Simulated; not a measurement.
**C2H6Cl2Ge: one molecule under many settings**

How do the results and run time of C2H6Cl2Ge respond when the settings are drawn wide?

Computed with an electronic-structure code, Gaussian basis. Level: the settings change from run to run.

## Step 1: The geometry

The geometry comes from an earlier relaxation with PBE0-D4 in a triple-zeta def2 set; it is a stationary point, not always the lowest conformer.

SMILES `[CH3][Ge]([CH3])([Cl])[Cl]`, 11 atoms, charge 0, spin multiplicity 1.

Atoms are counted from 1 here; the program's logs count them from 0.

Bond lengths: C1–Ge2 1.934 Å, C1–H6 1.091 Å, C1–H7 1.091 Å, C1–H8 1.089 Å, Ge2–C3 1.934 Å, Ge2–Cl4 2.158 Å, Ge2–Cl5 2.158 Å, C3–H9 1.089 Å, C3–H10 1.091 Å, C3–H11 1.091 Å. Angles: Ge2–C1–H6 109.7°, Ge2–C1–H7 109.7°, Ge2–C1–H8 109.3°, H6–C1–H7 109.6°, H6–C1–H8 109.3°, H7–C1–H8 109.3°, C1–Ge2–C3 117.8°, C1–Ge2–Cl4 108.0°, C1–Ge2–Cl5 108.0°, C3–Ge2–Cl4 108.0°, C3–Ge2–Cl5 108.0°, Cl4–Ge2–Cl5 106.6°, Ge2–C3–H9 109.3°, Ge2–C3–H10 109.7°, Ge2–C3–H11 109.7°, H9–C3–H10 109.3°, H9–C3–H11 109.3°, H10–C3–H11 109.6°.

As a file:

```csv
atom,x (Å),y (Å),z (Å)
C1,-1.6211,0.2813,0.4210
Ge2,0.0088,0.0381,-0.5906
C3,1.6290,-0.3507,0.3907
Cl4,-0.3155,-1.5622,-2.0016
Cl5,0.3457,1.8263,-1.7506
H6,-1.8451,-0.6279,0.9804
H7,-1.5026,1.1161,1.1129
H8,-2.4413,0.4944,-0.2636
H9,2.4558,-0.4639,-0.3097
H10,1.5041,-1.2765,0.9538
H11,1.8476,0.4680,1.0775
```

## Step 2: PBE0-DH/def2-TZVPD

Options: multiplicity 3, atoms shaken by 0.08 Å.

Input file in.yaml:

```yaml
crystal:
  periodic: [false, false, false]
  atoms:
    - {symbol: C, position_ang: [-1.587349, 0.146306, 0.342116]}
    - {symbol: Ge, position_ang: [-0.053384, 0.026723, -0.567241]}
    - {symbol: C, position_ang: [1.493920, -0.390965, 0.345728]}
    - {symbol: Cl, position_ang: [-0.340092, -1.544857, -1.930711]}
    - {symbol: Cl, position_ang: [0.432362, 1.986175, -1.689455]}
    - {symbol: H, position_ang: [-1.848944, -0.764763, 1.073045]}
    - {symbol: H, position_ang: [-1.403990, 0.952741, 1.181672]}
    - {symbol: H, position_ang: [-2.536058, 0.452050, -0.258307]}
    - {symbol: H, position_ang: [2.510351, -0.607618, -0.297081]}
    - {symbol: H, position_ang: [1.541566, -1.254391, 1.028093]}
    - {symbol: H, position_ang: [1.833080, 0.471477, 1.190861]}
basis:
  gaussian: {orbitals: def2-TZVPD}
magnetization: {spin_polarized: true, initial_magnetization: 2}
hamiltonian: {xc: {name: PBE0-DH}}
```

On the command line:

```
> dft run in.yaml --threads 4 --pin off --events-out ev --progress --plain --max-ram 11315MiB
```

Log:

```text
Functional definition: PBE0-DH
  name "PBE0-DH"
  cite "Brémond & Adamo, J. Chem. Phys. 135, 024106 (2011) doi:10.1063/1.3604569"
  cite "Perdew, Burke & Ernzerhof, Phys. Rev. Lett. 77, 3865 (1996) doi:10.1103/PhysRevLett.77.3865"
  parameter a = 1/2
  parameter c = 1/8
  exchange = (1 - a)*pbe_x + a*exact_x
  correlation = (1 - c)*pbe_c + c*(mp2_os + mp2_ss)
1807 factors; integrals over basis functions are off by at most 1.0e-3 eV
mean field evaluation 1: about -83700.2189 eV, gradient 3.6e1 eV
mean field evaluation 2: about -83700.2970 eV, gradient 3.6e1 eV
mean field evaluation 4: about -83705.5026 eV, gradient 1.5e1 eV
mean field evaluation 8: about -83706.8781 eV, gradient 9.0e-1 eV
mean field evaluation 16: about -83706.9090 eV, gradient 9.6e-2 eV
mean field evaluation 32: about -83706.9322 eV, gradient 4.9e-2 eV
mean field evaluation 64: about -83706.9056 eV, gradient 2.0e0 eV
mean field -83706.93285132 eV, -3076.1730436890 hartree, gradient 1.1e-6 eV, S^2 2.008292; 5 other end points of the search recorded, 0 dependent functions left out
21 core orbitals not correlated: weight in the atoms' cores, before any rotation towards them, 1.000 or more for the frozen orbitals, at most 0.000 for the correlated occupied ones
reference -83706.93288960 eV, -3076.1730450958 hartree; 22, 20 occupied and 231, 233 virtual orbitals, 1807 factors
second order -32.61654590 eV of doubles, -0.00000000 eV of singles
Total energy: -83711.00995783 eV, -3076.3228745899 hartree
```

Wall time 88 s (4 threads of Arm Neoverse V1, shared host); peak memory 1.6 GiB.

⟨S²⟩ 2.008.

## Step 3: SPW92/def2-mTZVP

This run has relativity set to none.

Input file in.yaml:

```yaml
crystal:
  periodic: [false, false, false]
  atoms:
    - {symbol: C, position_ang: [-1.621068, 0.281270, 0.421034]}
    - {symbol: Ge, position_ang: [0.008846, 0.038068, -0.590584]}
    - {symbol: C, position_ang: [1.629034, -0.350701, 0.390737]}
    - {symbol: Cl, position_ang: [-0.315488, -1.562198, -2.001564]}
    - {symbol: Cl, position_ang: [0.345725, 1.826299, -1.750623]}
    - {symbol: H, position_ang: [-1.845124, -0.627934, 0.980435]}
    - {symbol: H, position_ang: [-1.502649, 1.116150, 1.112940]}
    - {symbol: H, position_ang: [-2.441336, 0.494364, -0.263586]}
    - {symbol: H, position_ang: [2.455837, -0.463858, -0.309651]}
    - {symbol: H, position_ang: [1.504101, -1.276494, 0.953839]}
    - {symbol: H, position_ang: [1.847621, 0.468033, 1.077522]}
basis:
  gaussian: {orbitals: def2-mTZVP}
hamiltonian: {xc: {name: SPW92}, pseudopotentials: {relativity: none}}
output: {forces: true}
```

The command is unchanged.

Log:

```text
Functional definition: SPW92
  name "SPW92"
  cite "Dirac, Proc. Camb. Phil. Soc. 26, 376 (1930) doi:10.1017/S0305004100016108"
  cite "Slater, Phys. Rev. 81, 385 (1951) doi:10.1103/PhysRev.81.385"
  cite "Perdew & Wang, Phys. Rev. B 45, 13244 (1992) doi:10.1103/PhysRevB.45.13244"
  exchange = slater_x
  correlation = pw_c
1433 factors; their error is unknown
mean field evaluation 1: about -83534.5374 eV, gradient 9.3e1 eV
mean field evaluation 2: about -83509.1395 eV, gradient 1.3e2 eV
mean field evaluation 4: about -83551.7472 eV, gradient 9.9e0 eV
mean field evaluation 8: about -83551.9804 eV, gradient 1.1e-1 eV
mean field evaluation 16: about -83551.9111 eV, gradient 2.0e-4 eV
mean field -83551.91111485 eV, -3070.4760999513 hartree, gradient 4.0e-5 eV, S^2 0.000000; 0 other end points of the search recorded, 0 dependent functions left out
the calculation of the forces begins
reference -83551.91115700 eV, -3070.4761015003 hartree; 42, 42 occupied and 94, 94 virtual orbitals, 1433 factors
Total energy: -83551.91115700 eV, -3070.4761015003 hartree
Atom 0 at    -1.621068     0.281270     0.421034 Å, force     0.449850    -0.066765    -0.285423 eV/Å
Atom 1 at     0.008846     0.038068    -0.590584 Å, force    -0.001292    -0.019368     0.266549 eV/Å
Atom 2 at     1.629034    -0.350701     0.390737 Å, force    -0.447156     0.107818    -0.277045 eV/Å
Atom 3 at    -0.315488    -1.562198    -2.001564 Å, force    -0.004741    -0.023073    -0.014698 eV/Å
Atom 4 at     0.345725     1.826299    -1.750623 Å, force     0.004880     0.024854    -0.011221 eV/Å
Atom 5 at    -1.845124    -0.627934     0.980435 Å, force    -0.077842    -0.257560     0.158411 eV/Å
Atom 6 at    -1.502649     1.116150     1.112940 Å, force     0.020124     0.242123     0.196320 eV/Å
Atom 7 at    -2.441336     0.494364    -0.263586 Å, force    -0.246046     0.062694    -0.190979 eV/Å
Atom 8 at     2.455837    -0.463858    -0.309651 Å, force     0.247876    -0.034724    -0.195724 eV/Å
Atom 9 at     1.504101    -1.276494     0.953839 Å, force    -0.021996    -0.267883     0.159051 eV/Å
Atom 10 at     1.847621     0.468033     1.077522 Å, force     0.076344     0.231883     0.194759 eV/Å
Dipole moment:    -0.003303    -0.049498     0.676915 e Å
```

It took 1.2 s on 4 threads of Arm Neoverse V1, shared host.

Largest force 0.537 eV/Å, dipole 3.26 D.

## Step 4: B3LYP5/pcseg-2

Options: multiplicity 3, restricted open-shell orbitals, a grid of angular degree 47, the search for lower states set to off.

Changes to in.yaml since step 3:

```diff
@@ -15,4 +15,6 @@
 basis:
-  gaussian: {orbitals: def2-mTZVP}
-hamiltonian: {xc: {name: SPW92}, pseudopotentials: {relativity: none}}
+  gaussian: {orbitals: pcseg-2, final_grid: {core_spheres: 20, valence_spheres: 16, degree: 47}}
+magnetization: {spin_polarized: false, initial_magnetization: 2}
+hamiltonian: {xc: {name: B3LYP5}}
+scf: {lower_state_search: off}
 output: {forces: true}
```

Launched as before.

Log:

```text
Functional definition: B3LYP5
  name "B3LYP5"
  cite "Stephens, Devlin, Chabalowski & Frisch, J. Phys. Chem. 98, 11623 (1994) doi:10.1021/j100096a001"
  cite "Becke, Phys. Rev. A 38, 3098 (1988) doi:10.1103/PhysRevA.38.3098"
  cite "Lee, Yang & Parr, Phys. Rev. B 37, 785 (1988) doi:10.1103/PhysRevB.37.785"
  cite "Vosko, Wilk & Nusair, Can. J. Phys. 58, 1200 (1980) doi:10.1139/p80-159"
  parameter a0 = 0.2
  parameter ax = 0.72
  parameter ac = 0.81
  exchange = (1 - a0 - ax)*slater_x + ax*b88_x + a0*exact_x
  correlation = (1 - ac)*vwn5_c + ac*lyp_c
these checks for a lower state are left out or cut short: stability, starts, cluster_reference, orbital_swaps, neighbouring_geometries, increment
1558 factors; their error is unknown
mean field evaluation 1: about -83711.4142 eV, gradient 8.3e1 eV
mean field evaluation 2: about -83683.4644 eV, gradient 1.1e2 eV
mean field evaluation 4: about -83726.6452 eV, gradient 2.3e1 eV
mean field evaluation 8: about -83728.6893 eV, gradient 7.4e-1 eV
mean field evaluation 16: about -83728.9597 eV, gradient 1.2e-2 eV
mean field -83728.95970501 eV, -3076.9825156318 hartree, gradient 4.1e-6 eV, S^2 2.000000; 0 other end points of the search recorded, 0 dependent functions left out
the calculation of the forces begins
reference -83728.96002147 eV, -3076.9825272615 hartree; 43, 41 occupied and 212, 214 virtual orbitals, 1558 factors
Total energy: -83728.96002147 eV, -3076.9825272615 hartree
Atom 0 at    -1.621068     0.281270     0.421034 Å, force    -1.974450     0.229112     2.116093 eV/Å
Atom 1 at     0.008846     0.038068    -0.590584 Å, force     0.003638     0.052675    -0.717439 eV/Å
Atom 2 at     1.629034    -0.350701     0.390737 Å, force     1.953998    -0.535277     2.079553 eV/Å
Atom 3 at    -0.315488    -1.562198    -2.001564 Å, force    -0.663062    -3.318602    -1.907080 eV/Å
Atom 4 at     0.345725     1.826299    -1.750623 Å, force     0.679017     3.559535    -1.397278 eV/Å
Atom 5 at    -1.845124    -0.627934     0.980435 Å, force     0.046587    -0.075548     0.032292 eV/Å
Atom 6 at    -1.502649     1.116150     1.112940 Å, force     0.069446     0.047706     0.042414 eV/Å
Atom 7 at    -2.441336     0.494364    -0.263586 Å, force     0.308360    -0.048092    -0.165553 eV/Å
Atom 8 at     2.455837    -0.463858    -0.309651 Å, force    -0.306780     0.071904    -0.159857 eV/Å
Atom 9 at     1.504101    -1.276494     0.953839 Å, force    -0.069698    -0.053437     0.034509 eV/Å
Atom 10 at     1.847621     0.468033     1.077522 Å, force    -0.047057     0.070025     0.042347 eV/Å
Dipole moment:    -0.003128    -0.046766     0.640218 e Å
Checks for a lower state left out: stability, starts, cluster_reference, orbital_swaps, neighbouring_geometries, increment
```

It took 12 s on 4 threads of Arm Neoverse V1, shared host; peak memory 0.97 GiB.

Largest force 3.885 eV/Å, dipole 3.08 D.

## Step 5: CAM-B3LYP/x2c-TZVPPall

This run has coordinates scaled by 0.92.

Input file in.yaml:

```yaml
crystal:
  periodic: [false, false, false]
  atoms:
    - {symbol: C, position_ang: [-1.491383, 0.258769, 0.387351]}
    - {symbol: Ge, position_ang: [0.008139, 0.035022, -0.543338]}
    - {symbol: C, position_ang: [1.498711, -0.322645, 0.359478]}
    - {symbol: Cl, position_ang: [-0.290249, -1.437222, -1.841439]}
    - {symbol: Cl, position_ang: [0.318067, 1.680195, -1.610573]}
    - {symbol: H, position_ang: [-1.697514, -0.577699, 0.902000]}
    - {symbol: H, position_ang: [-1.382437, 1.026858, 1.023905]}
    - {symbol: H, position_ang: [-2.246029, 0.454815, -0.242500]}
    - {symbol: H, position_ang: [2.259370, -0.426749, -0.284879]}
    - {symbol: H, position_ang: [1.383773, -1.174374, 0.877532]}
    - {symbol: H, position_ang: [1.699812, 0.430590, 0.991321]}
basis:
  gaussian: {orbitals: x2c-TZVPPall}
hamiltonian: {xc: {name: CAM-B3LYP}}
output: {forces: true}
```

Launched as before.

Log:

```text
Functional definition: CAM-B3LYP
  name "CAM-B3LYP"
  cite "Yanai, Tew & Handy, Chem. Phys. Lett. 393, 51 (2004) doi:10.1016/j.cplett.2004.06.011"
  cite "Iikura, Tsuneda, Yanai & Hirao, J. Chem. Phys. 115, 3540 (2001) doi:10.1063/1.1383587"
  cite "Becke, Phys. Rev. A 38, 3098 (1988) doi:10.1103/PhysRevA.38.3098"
  cite "Lee, Yang & Parr, Phys. Rev. B 37, 785 (1988) doi:10.1103/PhysRevB.37.785"
  cite "Vosko, Wilk & Nusair, Can. J. Phys. 58, 1200 (1980) doi:10.1139/p80-159"
  parameter alpha = 0.19
  parameter beta = 0.46
  parameter omega = 0.33/bohr
  parameter ac = 0.81
  # Exact exchange under (alpha + beta erf(omega r))/r, Becke's under what is left of 1/r.
  exchange = (1 - alpha - beta)*b88_x + beta*b88_x_sr(omega) + alpha*exact_x + beta*exact_x_lr(omega)
  correlation = (1 - ac)*vwn5_c + ac*lyp_c
1725 factors; their error is unknown
370 factors; integrals over basis functions are off by at most 7.3e-6 eV
mean field evaluation 1: about -84403.3532 eV, gradient 7.1e1 eV
mean field evaluation 2: about -84405.7681 eV, gradient 6.2e1 eV
mean field evaluation 4: about -84412.7583 eV, gradient 1.9e0 eV
mean field evaluation 8: about -84412.7630 eV, gradient 2.0e-2 eV
mean field evaluation 16: about -84412.9126 eV, gradient 2.5e-5 eV
mean field -84412.91259440 eV, -3102.1173207170 hartree, gradient 2.5e-5 eV, S^2 0.000000; 0 other end points of the search recorded, 0 dependent functions left out
the calculation of the forces begins
reference -84412.91273245 eV, -3102.1173257903 hartree; 42, 42 occupied and 236, 236 virtual orbitals, 1725 factors
Total energy: -84412.91273245 eV, -3102.1173257903 hartree
Relativity: scalar
Atom 0 at    -1.491383     0.258769     0.387351 Å, force     0.037512    -0.020137     0.168491 eV/Å
Atom 1 at     0.008139     0.035022    -0.543338 Å, force    -0.004659    -0.069776     0.954214 eV/Å
Atom 2 at     1.498711    -0.322645     0.359478 Å, force    -0.039182    -0.004777     0.169183 eV/Å
Atom 3 at    -0.290249    -1.437222    -1.841439 Å, force    -0.698299    -3.446894    -2.980558 eV/Å
Atom 4 at     0.318067     1.680195    -1.610573 Å, force     0.724761     3.842978    -2.440834 eV/Å
Atom 5 at    -1.697514    -0.577699     0.902000 Å, force    -0.875585    -2.997232     1.942102 eV/Å
Atom 6 at    -1.382437     1.026858     1.023905 Å, force     0.260384     2.790009     2.381600 eV/Å
Atom 7 at    -2.246029     0.454815    -0.242500 Å, force    -2.846814     0.727997    -2.226782 eV/Å
Atom 8 at     2.259370    -0.426749    -0.284879 Å, force     2.868084    -0.402657    -2.281450 eV/Å
Atom 9 at     1.383773    -1.174374     0.877532 Å, force    -0.282812    -3.104081     1.951541 eV/Å
Atom 10 at     1.699812     0.430590     0.991321 Å, force     0.856610     2.684571     2.362493 eV/Å
Dipole moment:    -0.002576    -0.038620     0.528084 e Å
```

Run time: 9.5 s. Hardware: 4 threads of Arm Neoverse V1, shared host; peak memory 1.3 GiB.

Largest force 4.610 eV/Å, dipole 2.54 D.

## Step 6: r2SCAN/aug-pcseg-2

Set apart from the defaults: unrestricted orbitals, atoms shaken by 0.03 Å.

Input file in.yaml:

```yaml
crystal:
  periodic: [false, false, false]
  atoms:
    - {symbol: C, position_ang: [-1.611917, 0.240285, 0.442813]}
    - {symbol: Ge, position_ang: [0.015330, 0.045759, -0.617467]}
    - {symbol: C, position_ang: [1.629078, -0.369500, 0.430205]}
    - {symbol: Cl, position_ang: [-0.297847, -1.532495, -1.987701]}
    - {symbol: Cl, position_ang: [0.323331, 1.856099, -1.780138]}
    - {symbol: H, position_ang: [-1.842441, -0.649315, 0.964626]}
    - {symbol: H, position_ang: [-1.483402, 1.129510, 1.090464]}
    - {symbol: H, position_ang: [-2.453804, 0.476125, -0.283763]}
    - {symbol: H, position_ang: [2.439543, -0.421020, -0.267255]}
    - {symbol: H, position_ang: [1.480548, -1.328860, 0.943023]}
    - {symbol: H, position_ang: [1.865432, 0.483014, 1.053902]}
basis:
  gaussian: {orbitals: aug-pcseg-2}
magnetization: {spin_polarized: true, initial_magnetization: 0}
hamiltonian: {xc: {name: r2SCAN}}
```

The command is unchanged.

Log:

```text
Functional definition: r2SCAN
  name "r2SCAN"
  cite "Furness, Kaplan, Ning, Perdew & Sun, J. Phys. Chem. Lett. 11, 8208 (2020) doi:10.1021/acs.jpclett.0c02405"
  cite "Furness, Kaplan, Ning, Perdew & Sun, J. Phys. Chem. Lett. 11, 9248 (2020) doi:10.1021/acs.jpclett.0c03077"
  parent r2scan
  parameter k0 = 0.174
  parameter k1 = 0.065
  parameter a1 = 4.9479
  exchange = r2scan_x(k0 = k0, k1 = k1, a1 = a1)
  correlation = r2scan_c
1849 factors; their error is unknown
mean field evaluation 1: about -83723.1602 eV, gradient 5.9e1 eV
mean field evaluation 2: about -83708.1616 eV, gradient 7.3e1 eV
mean field evaluation 4: about -83738.3698 eV, gradient 4.9e0 eV
mean field evaluation 8: about -83738.4131 eV, gradient 3.1e-1 eV
mean field evaluation 16: about -83738.4133 eV, gradient 6.5e-5 eV
mean field -83738.41332292 eV, -3077.3299296823 hartree, gradient 6.7e-5 eV, S^2 0.000000; 0 other end points of the search recorded, 0 dependent functions left out
reference -83738.41335678 eV, -3077.3299309266 hartree; 42, 42 occupied and 347, 347 virtual orbitals, 1849 factors
Total energy: -83738.41335678 eV, -3077.3299309266 hartree
```

Wall time 27 s (4 threads of Arm Neoverse V1, shared host); peak memory 1.1 GiB.

⟨S²⟩ 0.000.

## Step 7: PBE/def2-TZVPD

Set apart from the defaults: multiplicity 3, coordinates scaled by 1.25, finite nuclei, a point charge of -1.00 e beside it, D3(BJ) dispersion.

Input file in.yaml:

```yaml
crystal:
  periodic: [false, false, false]
  atoms:
    - {symbol: C, position_ang: [-2.026335, 0.351588, 0.526293]}
    - {symbol: Ge, position_ang: [0.011058, 0.047584, -0.738231]}
    - {symbol: C, position_ang: [2.036292, -0.438377, 0.488421]}
    - {symbol: Cl, position_ang: [-0.394359, -1.952748, -2.501955]}
    - {symbol: Cl, position_ang: [0.432156, 2.282874, -2.188278]}
    - {symbol: H, position_ang: [-2.306404, -0.784917, 1.225544]}
    - {symbol: H, position_ang: [-1.878311, 1.395188, 1.391175]}
    - {symbol: H, position_ang: [-3.051670, 0.617955, -0.329483]}
    - {symbol: H, position_ang: [3.069797, -0.579823, -0.387064]}
    - {symbol: H, position_ang: [1.880126, -1.595617, 1.192299]}
    - {symbol: H, position_ang: [2.309527, 0.585041, 1.346903]}
basis:
  gaussian: {orbitals: def2-TZVPD, nuclear_model: gaussian, point_charges: [{charge: -1.00, position_ang: [6.399, -0.467, -0.821]}]}
magnetization: {spin_polarized: true, initial_magnetization: 2}
hamiltonian: {xc: {name: PBE}, dispersion: d3bj}
output: {forces: true}
```

Same command.

Log:

```text
Functional definition: PBE
  name "PBE"
  cite "Perdew, Burke & Ernzerhof, Phys. Rev. Lett. 77, 3865 (1996) doi:10.1103/PhysRevLett.77.3865"
  parent pbe
  parameter kappa = 0.804
  parameter beta = 0.06672455060314922
  exchange = pbe_x(kappa = kappa, mu = beta*pi^2/3)
  correlation = pbe_c(beta = beta)
1587 factors; their error is unknown
mean field evaluation 1: about -83692.5463 eV, gradient 5.4e1 eV
mean field evaluation 2: about -83609.5830 eV, gradient 1.2e2 eV
mean field evaluation 4: about -83695.6411 eV, gradient 4.1e1 eV
mean field evaluation 8: about -83708.4848 eV, gradient 4.4e0 eV
mean field evaluation 16: about -83708.6337 eV, gradient 2.7e-1 eV
mean field evaluation 32: about -83708.6340 eV, gradient 8.0e-4 eV
mean field evaluation 64: about -83704.7536 eV, gradient 6.0e0 eV
mean field -83708.63399547 eV, -3076.2355595834 hartree, gradient 4.8e-6 eV, S^2 2.008522; 8 other end points of the search recorded, 0 dependent functions left out
the calculation of the forces begins
reference -83708.63407476 eV, -3076.2355624974 hartree; 43, 41 occupied and 231, 233 virtual orbitals, 1587 factors
Total energy: -83708.89462524 eV, -3076.2451375510 hartree
Atom 0 at    -2.026335     0.351588     0.526293 Å, force    -2.767702     0.401788     1.907888 eV/Å
Atom 1 at     0.011058     0.047584    -0.738231 Å, force     0.039823     0.076074    -1.010410 eV/Å
Atom 2 at     2.036292    -0.438377     0.488421 Å, force     3.124040    -0.760967     1.943306 eV/Å
Atom 3 at    -0.394359    -1.952748    -2.501955 Å, force     0.142212     0.866742     0.957753 eV/Å
Atom 4 at     0.432156     2.282874    -2.188278 Å, force    -0.230402    -0.989965     0.816571 eV/Å
Atom 5 at    -2.306404    -0.784917     1.225544 Å, force     0.926520     3.401822    -2.144353 eV/Å
Atom 6 at    -1.878311     1.395188     1.391175 Å, force    -0.359653    -3.151081    -2.642965 eV/Å
Atom 7 at    -3.051670     0.617955    -0.329483 Å, force     3.252442    -0.828614     2.491093 eV/Å
Atom 8 at     3.069797    -0.579823    -0.387064 Å, force    -3.152479     0.517763     2.456726 eV/Å
Atom 9 at     1.880126    -1.595617     1.192299 Å, force     0.252118     3.502401    -2.177379 eV/Å
Atom 10 at     2.309527     0.585041     1.346903 Å, force    -1.009715    -3.021565    -2.666811 eV/Å
Dipole moment:     0.575435    -0.115974     1.036219 e Å
```

It took 29 s on 4 threads of Arm Neoverse V1, shared host; peak memory 0.71 GiB.

Largest force 4.180 eV/Å, dipole 5.72 D, ⟨S²⟩ 2.009.

(Continued in part 2 of 2.)
